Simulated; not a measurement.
# GdTaO2: from a guess to a relaxed structure, part 2 of 2

Aim: relax a trial structure of GdTaO2 and see where it ends.

DFT PBE, scalar-relativistic, plane waves, PAW. Earlier steps stand in the parts before.

## (4) Full relaxation

The end of the coarse run is made exact in the group found at a tolerance of 0.06 Å and reduced to its primitive cell.

File input.yaml:

```yaml
crystal:
  lattice:
    - [3.3821104564, 0.0, 0.0]
    - [0.0, 3.6446931978, 0.0]
    - [0.0, 0.0, 5.2583252007]
  atoms:
    - { symbol: Gd, position: [0.0, 0.0, 0.0], spin: 7.4 }
    - { symbol: Ta, position: [0.5, 0.5, 0.5] }
    - { symbol: O, position: [0.0, 0.5, 0.730205209] }
    - { symbol: O, position: [0.0, 0.5, 0.269794791] }
basis:
  ecutwfc: 420
kpoints:
  mp_grid: { grid: [14, 12, 10] }
hamiltonian:
  xc: pbe
scf:
  occupations: { method: gaussian, width: 0.1 }
output:
  forces: true
  stress: true
  eigenvalues: true
  populations: true
magnetization:
  spin_polarized: true
relax:
  adjacent_minimum: "off"
  f_tol: 0.01
  max_steps: 80
  cell: { stress_tol: 0.05 }
```

Run with:

```bash
dft run input.yaml --threads 1 --pin off --max-ram 2560MiB --backend cpu --events-out ev --progress --plain --runs-dir out
```

Standard output (excerpt; [...] marks lines left out):

```text
Warning: RAYON_NUM_THREADS=1 ignored (pool sized by the plan → 1); use --threads N
Gd: projections on atomic orbitals take those of the free atom [Kr 4d10] 4f7 5s2 5p6 5d1 6s2, of charge +0.00 (hamiltonian.pseudopotentials.projection_atoms); the dataset's partial waves leave at most 2.5e-4 of an orbital's norm unspanned inside its sphere
[...]
Pseudopotentials: kind: paw
Pseudopotential: Gd, paw, valence charge 18, recommended cutoff 420 eV (normal), Gd.paw
Pseudopotential: Ta, paw, valence charge 13, recommended cutoff 420 eV (normal), Ta.paw
Pseudopotential: O, paw, valence charge 6, recommended cutoff 420 eV (normal), O.paw
Functional definition: PBE
[...]
Crystal: 4 atoms, lattice volume = 64.818 Å³
Basis set: ecut = 420 eV, 1259 PW (Γ), exchange–correlation on 48×50×72 points (8 copies of the dense FFT grid, shifted against one another)
[...]
--- Relaxed structure (4 steps of the walk, 4 accepted, 1 SCFs on fresh bases) ---
  F+E_penalty+E_count = -20402.80114819 eV   max|allowed force component| = 6.086e-4 eV/Å   (the final SCF, on the basis selected at the relaxed cell)
  cell:  # Å, volume = 64.8072 Å³
    - [3.389120560548413, 1.3620994697330032e-32, 7.296961444998232e-34]
    - [1.467851134982483e-32, 3.6357996076255037, -6.552906852600372e-35]
    - [1.1344927006201987e-33, -9.454105838501657e-35, 5.259397855784649]
  atoms:
    - { symbol: Gd, position: [3.743941929246117e-35, 2.91922877055949e-36, -2.5773467099875576e-21] }
    - { symbol: Ta, position: [0.5000000000000001, 0.5, 0.5] }
    - { symbol: O, position: [-1.2961296177631467e-34, 0.5, 0.729267824740631] }
    - { symbol: O, position: [1.1240167284795698e-34, 0.5, 0.2707321752593691] }
--- Löwdin populations: 4 sites ---
  site symbol       q [e]    m [muB]
     0     Gd     17.6028     6.9777
     1     Ta     12.0494    -0.2138
     2      O      6.5942    -0.0008
     3      O      6.5942    -0.0008
  spilling = 0.003707 (of n_electrons = 43.000000)
```

Wall time 7.8 min (1 thread of Arm Neoverse V1, shared host); peak memory 1.1 GiB.

The steps of the relaxation:

| step | energy from step 1 (eV/cell) | largest force component (eV/Å) | pressure (GPa) | volume (Å³) |
| --- | --- | --- | --- | --- |
| 1 | 0.0000 | 0.0484 | -0.03 | 64.82 |
| 2 | -0.0002 | 0.0190 | -0.03 | 64.84 |
| 3 | -0.0003 | 0.0101 | 0.01 | 64.81 |
| 4 | -0.0003 | 0.0006 | 0.00 | 64.81 |
| 5 | -0.0003 | 0.0006 | 0.00 | 64.81 |

Step 1 is the start. Step 5 repeats the geometry before it on a plane-wave basis chosen anew for that cell, so its energy need not be comparable with the rows above.

|  | before | after | change |
| --- | --- | --- | --- |
| a (Å) | 3.382 | 3.389 | +0.2 % |
| b (Å) | 3.645 | 3.636 | -0.2 % |
| c (Å) | 5.258 | 5.259 | 0.0 % |
| volume (Å³/atom) | 16.20 | 16.20 | 0.0 % |
| shortest distance (Å) | 2.080 | 2.080 | 0.0 % |
| space group (0.01 Å) | Pmmm | Pmmm | same |

Forces and stress were held to the start's 8 operations: a distortion of lower symmetry was not tested.

Site by site:

| atom | moment in the atom's sphere (μB) | Löwdin electrons |
| --- | --- | --- |
| Gd1 | 6.73 | 17.60 |
| Ta2 | -0.08 | 12.05 |
| O3 | -0.01 | 6.59 |
| O4 | -0.01 | 6.59 |

The Löwdin counts miss 0.16 of the 43 electrons, which the atomic orbitals do not span, so they are no charges.

## (5) Changing settings: eigensolver.kind davidson, mixing.algorithm msr1, mixing.beta 0.05, mixing.ndim 4

File input.yaml:

```yaml
crystal:
  lattice:
    - [3.3891205605, 0.0, 0.0]
    - [0.0, 3.6357996076, 0.0]
    - [0.0, 0.0, 5.2593978558]
  atoms:
    - { symbol: Gd, position: [0.0, 0.0, 0.0], spin: 7.4 }
    - { symbol: Ta, position: [0.5, 0.5, 0.5] }
    - { symbol: O, position: [0.0, 0.5, 0.7292678247] }
    - { symbol: O, position: [0.0, 0.5, 0.2707321753] }
basis:
  ecutwfc: 420
kpoints:
  mp_grid: { grid: [14, 12, 10] }
hamiltonian:
  xc: pbe
scf:
  occupations: { method: gaussian, width: 0.1 }
  eigensolver: { kind: davidson }
  mixing: { algorithm: msr1, beta: 0.05, ndim: 4 }
output:
  forces: true
  eigenvalues: true
  stress: true
magnetization:
  spin_polarized: true
```

Run with:

```bash
dft run input.yaml --threads 1 --pin off --max-ram 2560MiB --backend cpu --events-out ev --progress --plain --runs-dir out
```

Standard output (excerpt; [...] marks lines left out):

```text
Warning: RAYON_NUM_THREADS=1 ignored (pool sized by the plan → 1); use --threads N
[...]
Pseudopotentials: kind: paw
Pseudopotential: Gd, paw, valence charge 18, recommended cutoff 420 eV (normal), Gd.paw
Pseudopotential: Ta, paw, valence charge 13, recommended cutoff 420 eV (normal), Ta.paw
Pseudopotential: O, paw, valence charge 6, recommended cutoff 420 eV (normal), O.paw
Functional definition: PBE
[...]
Crystal: 4 atoms, lattice volume = 64.807 Å³
Basis set: ecut = 420 eV, 1255 PW (Γ), exchange–correlation on 48×50×72 points (8 copies of the dense FFT grid, shifted against one another)
Bands: 31, of which v1, the nominal top of the filled ones, is band 22 counted from 1 (21 counted from 0)
Symmetry: 8 space group operations
Space group: Pmmm (ITA 47), of the structure as read, at distance tolerance 4.0e-5 Å
Magnetic group: BNS 47.249 (UNI 347), of the structure as read, at distance tolerance 4.0e-5 Å
[...]
Absolute magnetization: 7.1963 μB (∫|ρ↑−ρ↓|, with the PAW one-centre terms)
Spin contamination: 0.2138 ħ² per cell (⟨S²⟩ above its minimum at these occupations)
Per-site moments (μB) at R_I (Å): [(6.734860607164911, 0.9525282731828635), (-0.0808340733373181, 0.85791214105486), (-0.00934631976351403, 0.85791214105486), (-0.009346319763513323, 0.8579121410548601)]
Free energy (F): -20402.801148 eV
[...]
E sigma→0 (E₀):  -20402.793739 eV
Entropy (-TS):   -0.014819 eV (-3.705 meV/atom)
Fermi energy:    14.141518 eV
[...]
--- Forces (eV/Å), atoms counted from 1 ---
  atom   1  Gd     0.00000000     0.00000000     0.00000000
  atom   2  Ta     0.00000000     0.00000000     0.00000000
  atom   3  O      0.00000000     0.00000000     0.00057130
  atom   4  O      0.00000000     0.00000000    -0.00057130
[...]
--- Stress (GPa, compression-positive) ---
        0.020501       0.000000       0.000000
        0.000000      -0.026293       0.000000
        0.000000       0.000000      -0.000460
  P = ⅓ Tr σ = -0.0021 GPa (-0.021 kbar)
--- Band table (eV; the first three rows and the last of 672) ---
[...]
```

Wall time 3.1 min (1 thread of Arm Neoverse V1, shared host); peak memory 0.92 GiB.

| run | ending | energy change | pressure (GPa) | gap (eV) | abs. moment (μB) | force (eV/Å) | cycles | time |
| --- | --- | --- | --- | --- | --- | --- | --- | --- |
| step 4 | converged | 0 | 0.0 | 0.00 | 7.20 | 0.00 | - | 7.8 min |
| variant | converged | 0.0 meV/atom | 0.0 | 0.00 | 7.20 | 0.00 | 17 | 3.1 min |

With the changed solver and mixing the energy agrees within 0.5 meV/atom.

## (6) Summary of results

The summary covers parts 1 to 2. Changes of volume or cell count from the first structure of part 1.

| quantity | value |
| --- | --- |
| symmetry at the end (tolerance 0.05 Å) | space group Pmmm (No. 47) |
| conventional cell | a = 3.389 Å, b = 3.636 Å, c = 5.259 Å, α = 90.00°, β = 90.00°, γ = 90.00° |
| volume | 16.20 Å³/atom |
| energy over the elements (uncorrected; H, N, O, F and Cl as molecules) | -2.10 eV/atom |
| gap on the mesh | none (metal) |
| total moment | 6.75 μB/cell |

What this shows: The space group Pmmm (No. 47) is kept, and the volume per atom shrinks by 1.9 % from the first guess. A negative formation energy is needed for stability but isn't enough; other structures and compounds were not set against it here. No finished test with a distortion of lower symmetry is shown, so the end may be a saddle point. Spin-orbit coupling is left out for Gd, Ta. The open f shell has no Hubbard U here, which places its levels poorly. Other magnetic orders were not searched.
